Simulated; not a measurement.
**C3H9NZn: a spread of methods and bases**

How do the results and run time of C3H9NZn respond when the settings are drawn wide?

Method: the settings change from run to run; program: unnamed code, Gaussian basis.

### Step 1. The molecule

The structure was relaxed beforehand with PBE0-D4 in a triple-zeta def2 set.

SMILES `[CH3][Zn][N](C)C`, 14 atoms, charge 0, spin multiplicity 1.

Atoms are counted from 1 here; the program's logs count them from 0.

Bond lengths: C1–Zn2 1.927 Å, C1–H6 1.092 Å, C1–H7 1.092 Å, C1–H8 1.093 Å, Zn2–N3 1.819 Å, N3–C4 1.436 Å, N3–C5 1.436 Å, C4–H9 1.103 Å, C4–H10 1.094 Å, C4–H11 1.103 Å, C5–H12 1.103 Å, C5–H13 1.103 Å, C5–H14 1.094 Å. Angles: Zn2–C1–H6 110.8°, Zn2–C1–H7 111.1°, Zn2–C1–H8 110.5°, H6–C1–H7 108.3°, H6–C1–H8 107.9°, H7–C1–H8 108.1°, C1–Zn2–N3 179.9°, Zn2–N3–C4 124.0°, Zn2–N3–C5 123.8°, C4–N3–C5 112.2°, N3–C4–H9 112.1°, N3–C4–H10 111.5°, N3–C4–H11 112.1°, H9–C4–H10 107.2°, H9–C4–H11 106.6°, H10–C4–H11 107.1°, N3–C5–H12 112.1°, N3–C5–H13 112.1° and more.

### Step 2. SPW92/def2-TZVP

This run has charge +1, multiplicity 2, restricted open-shell orbitals, atoms shaken by 0.15 Å, a point charge of -1.00 e beside it, high accuracy.

Contents of in.yaml:

```yaml
crystal:
  periodic: [false, false, false]
  atoms:
    - {symbol: C, position_ang: [-1.356870, 2.427056, 1.019232]}
    - {symbol: Zn, position_ang: [-0.573577, 0.450585, 0.480611]}
    - {symbol: N, position_ang: [0.266179, -0.634613, -0.150563]}
    - {symbol: C, position_ang: [0.367264, -0.737644, -1.576851]}
    - {symbol: C, position_ang: [1.013229, -1.442507, 0.446157]}
    - {symbol: H, position_ang: [-0.803534, 2.681771, 1.799708]}
    - {symbol: H, position_ang: [-2.342830, 1.920966, 1.509675]}
    - {symbol: H, position_ang: [-2.003371, 2.891110, 0.539705]}
    - {symbol: H, position_ang: [-0.221739, -1.663642, -2.015150]}
    - {symbol: H, position_ang: [-0.273148, -0.240225, -2.556621]}
    - {symbol: H, position_ang: [1.389231, -1.145546, -2.042278]}
    - {symbol: H, position_ang: [0.881730, -2.556878, 0.635192]}
    - {symbol: H, position_ang: [1.970248, -1.649374, -0.108527]}
    - {symbol: H, position_ang: [0.949348, -1.174664, 1.272083]}
basis:
  gaussian: {orbitals: def2-TZVP, point_charges: [{charge: -1.00, position_ang: [6.218, -0.689, -0.605]}]}
total_charge: 1
magnetization: {spin_polarized: false, initial_magnetization: 1}
hamiltonian: {xc: {name: SPW92}}
accuracy: high
output: {forces: true}
```

Launch:

```console
$ dft run in.yaml --threads 2 --pin off --events-out ev --progress --plain --max-ram 32768MiB --backend cpu
```

Output:

```text
Functional definition: SPW92
  name "SPW92"
  cite "Dirac, Proc. Camb. Phil. Soc. 26, 376 (1930) doi:10.1017/S0305004100016108"
  cite "Slater, Phys. Rev. 81, 385 (1951) doi:10.1103/PhysRev.81.385"
  cite "Perdew & Wang, Phys. Rev. B 45, 13244 (1992) doi:10.1103/PhysRevB.45.13244"
  exchange = slater_x
  correlation = pw_c
4309 factors; integrals over basis functions are off by at most 6.6e-8 eV
mean field evaluation 1: about -52960.3983 eV, gradient 2.1e2 eV
mean field evaluation 2: about -52960.3865 eV, gradient 2.1e2 eV
mean field evaluation 4: about -53011.3292 eV, gradient 8.7e1 eV
mean field evaluation 8: about -53033.5101 eV, gradient 8.2e0 eV
mean field evaluation 16: about -53033.7352 eV, gradient 3.5e-2 eV
mean field evaluation 32: about -52816.7197 eV, gradient 1.8e2 eV
mean field evaluation 64: about -52976.1856 eV, gradient 1.7e2 eV
mean field evaluation 96: about -53003.9294 eV, gradient 4.3e1 eV
mean field -53033.73516708 eV, -1948.9538198335 hartree, gradient 4.5e-8 eV, S^2 0.750000; 6 other end points of the search recorded, 0 dependent functions left out
the calculation of the forces begins
reference -53033.73517179 eV, -1948.9538200063 hartree; 32, 31 occupied and 194, 195 virtual orbitals, 4309 factors
Total energy: -53033.73517179 eV, -1948.9538200063 hartree
Atom 0 at    -1.356870     2.427056     1.019232 Å, force     1.290899   -10.434404     2.293402 eV/Å
Atom 1 at    -0.573577     0.450585     0.480611 Å, force    -8.950787    13.761247     5.605315 eV/Å
Atom 2 at     0.266179    -0.634613    -0.150563 Å, force     2.214019    -6.220026   -12.466646 eV/Å
Atom 3 at     0.367264    -0.737644    -1.576851 Å, force    -0.942811    -2.265527    -5.226539 eV/Å
Atom 4 at     1.013229    -1.442507     0.446157 Å, force     5.974714    -8.936638    -8.637291 eV/Å
Atom 5 at    -0.803534     2.681771     1.799708 Å, force     2.520224     2.046685     3.274541 eV/Å
Atom 6 at    -2.342830     1.920966     1.509675 Å, force     1.752673     0.028118     0.199074 eV/Å
Atom 7 at    -2.003371     2.891110     0.539705 Å, force    -4.690401     5.624481    -5.822283 eV/Å
Atom 8 at    -0.221739    -1.663642    -2.015150 Å, force     0.427211     0.211018     1.548981 eV/Å
Atom 9 at    -0.273148    -0.240225    -2.556621 Å, force     1.676019     0.567245     3.210151 eV/Å
Atom 10 at     1.389231    -1.145546    -2.042278 Å, force    -1.287080     1.420492     1.373982 eV/Å
Atom 11 at     0.881730    -2.556878     0.635192 Å, force    -1.144997    -0.115120    -0.749241 eV/Å
Atom 12 at     1.970248    -1.649374    -0.108527 Å, force     0.499795     0.565160     0.755718 eV/Å
Atom 13 at     0.949348    -1.174664     1.272083 Å, force     1.062673     3.795708    14.619367 eV/Å
Dipole moment:     0.526841    -1.004260    -0.374334 e Å
```

It took 47 s on 2 threads, shared host; peak memory 1.6 GiB.

Largest force 17.347 eV/Å.

### Step 3. BHLYP/def2-mTZVP

Contents of in.yaml:

```yaml
crystal:
  periodic: [false, false, false]
  atoms:
    - {symbol: C, position_ang: [-1.422960, 2.348958, 1.253610]}
    - {symbol: Zn, position_ang: [-0.516010, 0.848931, 0.453905]}
    - {symbol: N, position_ang: [0.343390, -0.564596, -0.301967]}
    - {symbol: C, position_ang: [0.273718, -0.893294, -1.697957]}
    - {symbol: C, position_ang: [1.165881, -1.485443, 0.431081]}
    - {symbol: H, position_ang: [-0.755002, 2.893746, 1.924584]}
    - {symbol: H, position_ang: [-2.293271, 2.022574, 1.826756]}
    - {symbol: H, position_ang: [-1.765063, 3.044014, 0.483099]}
    - {symbol: H, position_ang: [-0.148874, -1.898236, -1.866876]}
    - {symbol: H, position_ang: [-0.353060, -0.183606, -2.245494]}
    - {symbol: H, position_ang: [1.268055, -0.884826, -2.175653]}
    - {symbol: H, position_ang: [0.787577, -2.519846, 0.368272]}
    - {symbol: H, position_ang: [2.202669, -1.505200, 0.054703]}
    - {symbol: H, position_ang: [1.212949, -1.223166, 1.491916]}
basis:
  gaussian: {orbitals: def2-mTZVP}
hamiltonian: {xc: {name: BHLYP}}
```

Same command.

Output:

```text
Functional definition: BHLYP
  name "BHLYP"
  cite "Becke, J. Chem. Phys. 98, 1372 (1993) doi:10.1063/1.464304"
  cite "Becke, Phys. Rev. A 38, 3098 (1988) doi:10.1103/PhysRevA.38.3098"
  cite "Lee, Yang & Parr, Phys. Rev. B 37, 785 (1988) doi:10.1103/PhysRevB.37.785"
  parameter a = 0.5
  exchange = (1 - a)*b88_x + a*exact_x
  correlation = lyp_c
1709 factors; their error is unknown
mean field evaluation 1: about -53153.2789 eV, gradient 7.2e1 eV
mean field evaluation 2: about -53149.7606 eV, gradient 8.8e1 eV
mean field evaluation 4: about -53164.0956 eV, gradient 3.5e0 eV
mean field evaluation 8: about -53164.1155 eV, gradient 3.1e-1 eV
mean field evaluation 16: about -53164.2737 eV, gradient 1.6e-4 eV
mean field -53164.27372488 eV, -1953.7510233503 hartree, gradient 3.7e-5 eV, S^2 0.000000; 0 other end points of the search recorded, 0 dependent functions left out
reference -53164.27395402 eV, -1953.7510317710 hartree; 32, 32 occupied and 104, 104 virtual orbitals, 1709 factors
Total energy: -53164.27395402 eV, -1953.7510317710 hartree
```

Wall time 3.6 s (2 threads, shared host).

### Step 4. PBE0-DH/aug-cc-pVDZ

Set apart from the defaults: unrestricted orbitals, relativity set to scalar.

in.yaml: that of step 3 with these lines changed.

```diff
@@ -18,3 +18,5 @@
 basis:
-  gaussian: {orbitals: def2-mTZVP}
-hamiltonian: {xc: {name: BHLYP}}
+  gaussian: {orbitals: aug-cc-pVDZ}
+magnetization: {spin_polarized: true, initial_magnetization: 0}
+hamiltonian: {xc: {name: PBE0-DH}, pseudopotentials: {relativity: scalar}}
+output: {forces: true}
```

The command is unchanged.

Output:

```text
Functional definition: PBE0-DH
  name "PBE0-DH"
  cite "Brémond & Adamo, J. Chem. Phys. 135, 024106 (2011) doi:10.1063/1.3604569"
  cite "Perdew, Burke & Ernzerhof, Phys. Rev. Lett. 77, 3865 (1996) doi:10.1103/PhysRevLett.77.3865"
  parameter a = 1/2
  parameter c = 1/8
  exchange = (1 - a)*pbe_x + a*exact_x
  correlation = (1 - c)*pbe_c + c*(mp2_os + mp2_ss)
2324 factors; integrals over basis functions are off by at most 7.6e-4 eV
mean field evaluation 1: about -53498.5949 eV, gradient 5.0e1 eV
mean field evaluation 2: about -53498.6083 eV, gradient 5.0e1 eV
mean field evaluation 4: about -53509.3508 eV, gradient 1.2e1 eV
mean field evaluation 8: about -53509.7753 eV, gradient 2.7e-1 eV
mean field evaluation 16: about -53509.7756 eV, gradient 5.4e-5 eV
mean field -53509.77558158 eV, -1966.4479823944 hartree, gradient 2.6e-6 eV, S^2 0.000000; 0 other end points of the search recorded, 0 dependent functions left out
9 core orbitals not correlated: weight in the atoms' cores, before any rotation towards them, 1.000 or more for the frozen orbitals, at most 0.000 for the correlated occupied ones
reference -53509.77562894 eV, -1966.4479841350 hartree; 23, 23 occupied and 200, 200 virtual orbitals, 2324 factors
second order -44.28609447 eV of doubles, -0.00000000 eV of singles
the calculation of the forces begins
Total energy: -53515.31139075 eV, -1966.6514196293 hartree
Relativity: scalar
Atom 0 at    -1.422960     2.348958     1.253610 Å, force     0.339742    -0.554042    -0.300059 eV/Å
Atom 1 at    -0.516010     0.848931     0.453905 Å, force     0.016369    -0.023145    -0.013805 eV/Å
Atom 2 at     0.343390    -0.564596    -0.301967 Å, force    -0.381115     0.640385     0.340682 eV/Å
Atom 3 at     0.273718    -0.893294    -1.697957 Å, force     0.022839    -0.020703     0.046981 eV/Å
Atom 4 at     1.165881    -1.485443     0.431081 Å, force    -0.019897     0.005033    -0.053509 eV/Å
Atom 5 at    -0.755002     2.893746     1.924584 Å, force     0.094905     0.038673     0.069118 eV/Å
Atom 6 at    -2.293271     2.022574     1.826756 Å, force    -0.091672    -0.064025     0.057690 eV/Å
Atom 7 at    -1.765063     3.044014     0.483099 Å, force    -0.026284     0.054141    -0.106858 eV/Å
Atom 8 at    -0.148874    -1.898236    -1.866876 Å, force    -0.014477    -0.074338    -0.003510 eV/Å
Atom 9 at    -0.353060    -0.183606    -2.245494 Å, force    -0.051068     0.059753    -0.035551 eV/Å
Atom 10 at     1.268055    -0.884826    -2.175653 Å, force     0.070698    -0.011935    -0.020727 eV/Å
Atom 11 at     0.787577    -2.519846     0.368272 Å, force    -0.020885    -0.069720    -0.020842 eV/Å
Atom 12 at     2.202669    -1.505200     0.054703 Å, force     0.062291    -0.006237    -0.040469 eV/Å
Atom 13 at     1.212949    -1.223166     1.491916 Å, force    -0.001445     0.026160     0.080857 eV/Å
Dipole moment:    -0.042054     0.068485     0.035929 e Å
```

It took 1.7 min on 2 threads, shared host; peak memory 1.5 GiB.

Largest force 0.819 eV/Å, dipole 0.42 D, ⟨S²⟩ 0.000.

### Step 5. r2SCAN/cc-pVTZ-DK

in.yaml: that of step 4 with these lines changed.

```diff
@@ -18,5 +18,3 @@
 basis:
-  gaussian: {orbitals: aug-cc-pVDZ}
-magnetization: {spin_polarized: true, initial_magnetization: 0}
-hamiltonian: {xc: {name: PBE0-DH}, pseudopotentials: {relativity: scalar}}
-output: {forces: true}
+  gaussian: {orbitals: cc-pVTZ-DK}
+hamiltonian: {xc: {name: r2SCAN}}
```

The command is unchanged.

Output:

```text
Functional definition: r2SCAN
  name "r2SCAN"
  cite "Furness, Kaplan, Ning, Perdew & Sun, J. Phys. Chem. Lett. 11, 8208 (2020) doi:10.1021/acs.jpclett.0c02405"
  cite "Furness, Kaplan, Ning, Perdew & Sun, J. Phys. Chem. Lett. 11, 9248 (2020) doi:10.1021/acs.jpclett.0c03077"
  parent r2scan
  parameter k0 = 0.174
  parameter k1 = 0.065
  parameter a1 = 4.9479
  exchange = r2scan_x(k0 = k0, k1 = k1, a1 = a1)
  correlation = r2scan_c
1733 factors; their error is unknown
mean field evaluation 1: about -53595.7065 eV, gradient 1.1e2 eV
mean field evaluation 2: about -53526.6470 eV, gradient 2.2e2 eV
mean field evaluation 4: about -53616.9182 eV, gradient 1.9e1 eV
mean field evaluation 8: about -53617.6710 eV, gradient 1.3e-1 eV
mean field evaluation 16: about -53617.6236 eV, gradient 3.7e-4 eV
mean field -53617.62361447 eV, -1970.4113245012 hartree, gradient 7.5e-5 eV, S^2 0.000000; 0 other end points of the search recorded, 0 dependent functions left out
reference -53617.62363098 eV, -1970.4113251079 hartree; 32, 32 occupied and 282, 282 virtual orbitals, 1733 factors
Total energy: -53617.62363098 eV, -1970.4113251079 hartree
Relativity: scalar
```

Wall time 14 s (2 threads, shared host).

### Step 6. wB97X/def2-SVP

Options: atoms shaken by 0.03 Å.

Contents of in.yaml:

```yaml
crystal:
  periodic: [false, false, false]
  atoms:
    - {symbol: C, position_ang: [-1.458219, 2.343332, 1.243905]}
    - {symbol: Zn, position_ang: [-0.502781, 0.881113, 0.442598]}
    - {symbol: N, position_ang: [0.312544, -0.573329, -0.258857]}
    - {symbol: C, position_ang: [0.261819, -0.861851, -1.778903]}
    - {symbol: C, position_ang: [1.137410, -1.466085, 0.427810]}
    - {symbol: H, position_ang: [-0.739453, 2.870603, 1.886351]}
    - {symbol: H, position_ang: [-2.278587, 2.005693, 1.778263]}
    - {symbol: H, position_ang: [-1.779570, 2.998452, 0.479711]}
    - {symbol: H, position_ang: [-0.089878, -1.869385, -1.872473]}
    - {symbol: H, position_ang: [-0.339345, -0.215578, -2.247251]}
    - {symbol: H, position_ang: [1.264765, -0.919271, -2.159307]}
    - {symbol: H, position_ang: [0.782631, -2.496938, 0.344146]}
    - {symbol: H, position_ang: [2.183761, -1.440583, 0.021974]}
    - {symbol: H, position_ang: [1.222479, -1.236636, 1.545376]}
basis:
  gaussian: {orbitals: def2-SVP}
hamiltonian: {xc: {name: wB97X}}
output: {forces: true}
```

Launched as before.

Output:

```text
Functional definition: wB97X
  name "wB97X"
  cite "Chai & Head-Gordon, J. Chem. Phys. 128, 084106 (2008) doi:10.1063/1.2834918"
  cite "Becke, J. Chem. Phys. 107, 8554 (1997) doi:10.1063/1.475007"
  parameter omega = 0.3/bohr
  parameter cx = 0.157706
  parameter cx1 = 0.726479
  parameter cx2 = 1.04760
  parameter cx3 = -5.70635
  parameter cx4 = 13.2794
  parameter css1 = -4.33879
  parameter css2 = 18.2308
  parameter css3 = -31.7430
  parameter css4 = 17.2901
  parameter cos1 = 2.37031
  parameter cos2 = -11.3995
  parameter cos3 = 6.58405
  parameter cos4 = -3.78132
  # The coefficients of nought are those of the uniform gas.
  exchange = spin_sum(e_x_unif_sr(omega)*poly(b97_u_x, 1 - cx, cx1, cx2, cx3, cx4)) + cx*exact_x_sr(omega)
      + exact_x_lr(omega)
  correlation = spin_sum(e_c_pw_same_spin*poly(b97_u_same, 1, css1, css2, css3, css4))
      + integral(e_c_pw_opposite_spin*poly(b97_u_opposite, 1, cos1, cos2, cos3, cos4))
1341 factors; integrals over basis functions are off by at most 1.5e-3 eV
343 factors; integrals over basis functions are off by at most 8.0e-6 eV
mean field evaluation 1: about -53149.3745 eV, gradient 5.6e1 eV
mean field evaluation 2: about -53150.4230 eV, gradient 5.6e1 eV
mean field evaluation 4: about -53155.9804 eV, gradient 1.6e0 eV
mean field evaluation 8: about -53156.2170 eV, gradient 1.2e-1 eV
mean field evaluation 16: about -53156.2171 eV, gradient 9.2e-5 eV
mean field -53156.21711487 eV, -1953.4549483934 hartree, gradient 4.0e-5 eV, S^2 0.000000; 0 other end points of the search recorded, 0 dependent functions left out
the calculation of the forces begins
reference -53156.21707709 eV, -1953.4549470052 hartree; 32, 32 occupied and 100, 100 virtual orbitals, 1341 factors
Total energy: -53156.21707709 eV, -1953.4549470052 hartree
Atom 0 at    -1.458219     2.343332     1.243905 Å, force     2.782445    -0.356314    -0.508079 eV/Å
Atom 1 at    -0.502781     0.881113     0.442598 Å, force    -0.109032    -0.166036     0.054011 eV/Å
Atom 2 at     0.312544    -0.573329    -0.258857 Å, force    -1.109460     1.037878    -3.064126 eV/Å
Atom 3 at     0.261819    -0.861851    -1.778903 Å, force     2.451914    -2.288879     5.786148 eV/Å
Atom 4 at     1.137410    -1.466085     0.427810 Å, force     1.372942    -0.062653     1.300033 eV/Å
Atom 5 at    -0.739453     2.870603     1.886351 Å, force    -0.202710     0.164919     0.185653 eV/Å
Atom 6 at    -2.278587     2.005693     1.778263 Å, force    -2.022281    -0.737398     1.501072 eV/Å
Atom 7 at    -1.779570     2.998452     0.479711 Å, force    -0.553597     1.174553    -1.125848 eV/Å
Atom 8 at    -0.089878    -1.869385    -1.872473 Å, force    -0.786292    -1.087878    -0.390478 eV/Å
Atom 9 at    -0.339345    -0.215578    -2.247251 Å, force    -2.536577     2.944423    -2.252514 eV/Å
Atom 10 at     1.264765    -0.919271    -2.159307 Å, force     1.024138     0.501415    -0.634077 eV/Å
Atom 11 at     0.782631    -2.496938     0.344146 Å, force    -0.042703    -0.708840     0.047951 eV/Å
Atom 12 at     2.183761    -1.440583     0.021974 Å, force    -0.110617    -0.231300     0.260621 eV/Å
Atom 13 at     1.222479    -1.236636     1.545376 Å, force    -0.158169    -0.183890    -1.160367 eV/Å
Dipole moment:    -0.030184     0.089770    -0.060773 e Å
```

Wall time 11 s (2 threads, shared host).

Largest force 6.688 eV/Å, dipole 0.54 D.

### Step 7. PBEsol/x2c-TZVPPall

Options: charge +1, multiplicity 2, D3(BJ) dispersion.

Contents of in.yaml:

```yaml
crystal:
  periodic: [false, false, false]
  atoms:
    - {symbol: C, position_ang: [-1.422960, 2.348958, 1.253610]}
    - {symbol: Zn, position_ang: [-0.516010, 0.848931, 0.453905]}
    - {symbol: N, position_ang: [0.343390, -0.564596, -0.301967]}
    - {symbol: C, position_ang: [0.273718, -0.893294, -1.697957]}
    - {symbol: C, position_ang: [1.165881, -1.485443, 0.431081]}
    - {symbol: H, position_ang: [-0.755002, 2.893746, 1.924584]}
    - {symbol: H, position_ang: [-2.293271, 2.022574, 1.826756]}
    - {symbol: H, position_ang: [-1.765063, 3.044014, 0.483099]}
    - {symbol: H, position_ang: [-0.148874, -1.898236, -1.866876]}
    - {symbol: H, position_ang: [-0.353060, -0.183606, -2.245494]}
    - {symbol: H, position_ang: [1.268055, -0.884826, -2.175653]}
    - {symbol: H, position_ang: [0.787577, -2.519846, 0.368272]}
    - {symbol: H, position_ang: [2.202669, -1.505200, 0.054703]}
    - {symbol: H, position_ang: [1.212949, -1.223166, 1.491916]}
basis:
  gaussian: {orbitals: x2c-TZVPPall}
total_charge: 1
magnetization: {spin_polarized: true, initial_magnetization: 1}
hamiltonian: {xc: {name: PBEsol}, dispersion: d3bj}
```

The command is unchanged.

Output:

```text
Functional definition: PBEsol
  name "PBEsol"
  cite "Perdew et al., Phys. Rev. Lett. 100, 136406 (2008) doi:10.1103/PhysRevLett.100.136406"
  cite "Perdew, Burke & Ernzerhof, Phys. Rev. Lett. 77, 3865 (1996) doi:10.1103/PhysRevLett.77.3865"
  parent pbesol
  exchange = pbesol_x
  correlation = pbesol_c
1715 factors; their error is unknown
mean field evaluation 1: about -53479.7472 eV, gradient 1.3e2 eV
mean field evaluation 2: about -53170.5004 eV, gradient 3.1e2 eV
mean field evaluation 4: about -53491.5253 eV, gradient 9.6e1 eV
mean field evaluation 8: about -53540.8983 eV, gradient 1.6e0 eV
mean field evaluation 16: about -53540.8811 eV, gradient 4.0e-3 eV
mean field -53540.88109218 eV, -1967.5910888250 hartree, gradient 2.1e-5 eV, S^2 0.753023; 1 other end points of the search recorded, 0 dependent functions left out
reference -53540.88113898 eV, -1967.5910905448 hartree; 32, 31 occupied and 282, 283 virtual orbitals, 1715 factors
Total energy: -53540.98564474 eV, -1967.5949310607 hartree
Relativity: scalar
```

Wall time 15 s (2 threads, shared host).

⟨S²⟩ 0.753.

### Step 8. B3LYP/6-31G*

Options: charge +1, multiplicity 2, density fitting with def2-universal-jkfit.

in.yaml: that of step 7 with these lines changed.

```diff
@@ -18,5 +18,6 @@
 basis:
-  gaussian: {orbitals: x2c-TZVPPall}
+  gaussian: {orbitals: "6-31G*", fitting: {mean_field: def2-universal-jkfit}}
 total_charge: 1
 magnetization: {spin_polarized: true, initial_magnetization: 1}
-hamiltonian: {xc: {name: PBEsol}, dispersion: d3bj}
+hamiltonian: {xc: {name: B3LYP}}
+output: {forces: true}
```

Launched as before.

Output:

```text
Functional definition: B3LYP
  name "B3LYP"
  cite "Stephens, Devlin, Chabalowski & Frisch, J. Phys. Chem. 98, 11623 (1994) doi:10.1021/j100096a001"
  cite "Becke, Phys. Rev. A 38, 3098 (1988) doi:10.1103/PhysRevA.38.3098"
  cite "Lee, Yang & Parr, Phys. Rev. B 37, 785 (1988) doi:10.1103/PhysRevB.37.785"
  cite "Vosko, Wilk & Nusair, Can. J. Phys. 58, 1200 (1980) doi:10.1139/p80-159"
  parameter a0 = 0.2
  parameter ax = 0.72
  parameter ac = 0.81
  exchange = (1 - a0 - ax)*slater_x + ax*b88_x + a0*exact_x
  correlation = (1 - ac)*vwn_rpa_c + ac*lyp_c
728 factors; integrals over basis functions are off by at most 2.5e-1 eV
mean field evaluation 1: about -53119.1802 eV, gradient 9.0e1 eV
mean field evaluation 2: about -52973.5173 eV, gradient 1.8e2 eV
mean field evaluation 4: about -53147.8714 eV, gradient 3.3e1 eV
mean field evaluation 8: about -53152.9797 eV, gradient 4.0e-1 eV
mean field evaluation 16: about -53152.9804 eV, gradient 6.7e-4 eV
mean field -53152.98039765 eV, -1953.3360012294 hartree, gradient 2.7e-5 eV, S^2 0.754410; 0 other end points of the search recorded, 0 dependent functions left out
the calculation of the forces begins
reference -53152.98064547 eV, -1953.3360103368 hartree; 32, 31 occupied and 82, 83 virtual orbitals, 728 factors
Total energy: -53152.98064547 eV, -1953.3360103368 hartree
Atom 0 at    -1.422960     2.348958     1.253610 Å, force     0.210081    -0.307456    -0.207120 eV/Å
Atom 1 at    -0.516010     0.848931     0.453905 Å, force    -1.088296     1.785412     0.965847 eV/Å
Atom 2 at     0.343390    -0.564596    -0.301967 Å, force     1.055337    -1.761417    -0.933034 eV/Å
Atom 3 at     0.273718    -0.893294    -1.697957 Å, force    -0.457004     0.349121    -0.997849 eV/Å
Atom 4 at     1.165881    -1.485443     0.431081 Å, force     0.402611    -0.223935     1.054912 eV/Å
Atom 5 at    -0.755002     2.893746     1.924584 Å, force     0.084503    -0.009742     0.040015 eV/Å
Atom 6 at    -2.293271     2.022574     1.826756 Å, force    -0.043198    -0.086492     0.027476 eV/Å
Atom 7 at    -1.765063     3.044014     0.483099 Å, force    -0.007887     0.011696    -0.083462 eV/Å
Atom 8 at    -0.148874    -1.898236    -1.866876 Å, force     0.104767    -0.005572     0.239262 eV/Å
Atom 9 at    -0.353060    -0.183606    -2.245494 Å, force    -0.016850     0.042140     0.069995 eV/Å
Atom 10 at     1.268055    -0.884826    -2.175653 Å, force     0.040264    -0.052216     0.251264 eV/Å
Atom 11 at     0.787577    -2.519846     0.368272 Å, force    -0.084634     0.120741    -0.215032 eV/Å
Atom 12 at     2.202669    -1.505200     0.054703 Å, force    -0.149248     0.073270    -0.200124 eV/Å
Atom 13 at     1.212949    -1.223166     1.491916 Å, force    -0.050445     0.064451    -0.012148 eV/Å
Dipole moment:     0.412418    -0.681487    -0.364355 e Å
```

Run time: 7 s. Hardware: 2 threads, shared host.

Largest force 2.303 eV/Å, ⟨S²⟩ 0.754.

(Part 1 of 2 ends here.)
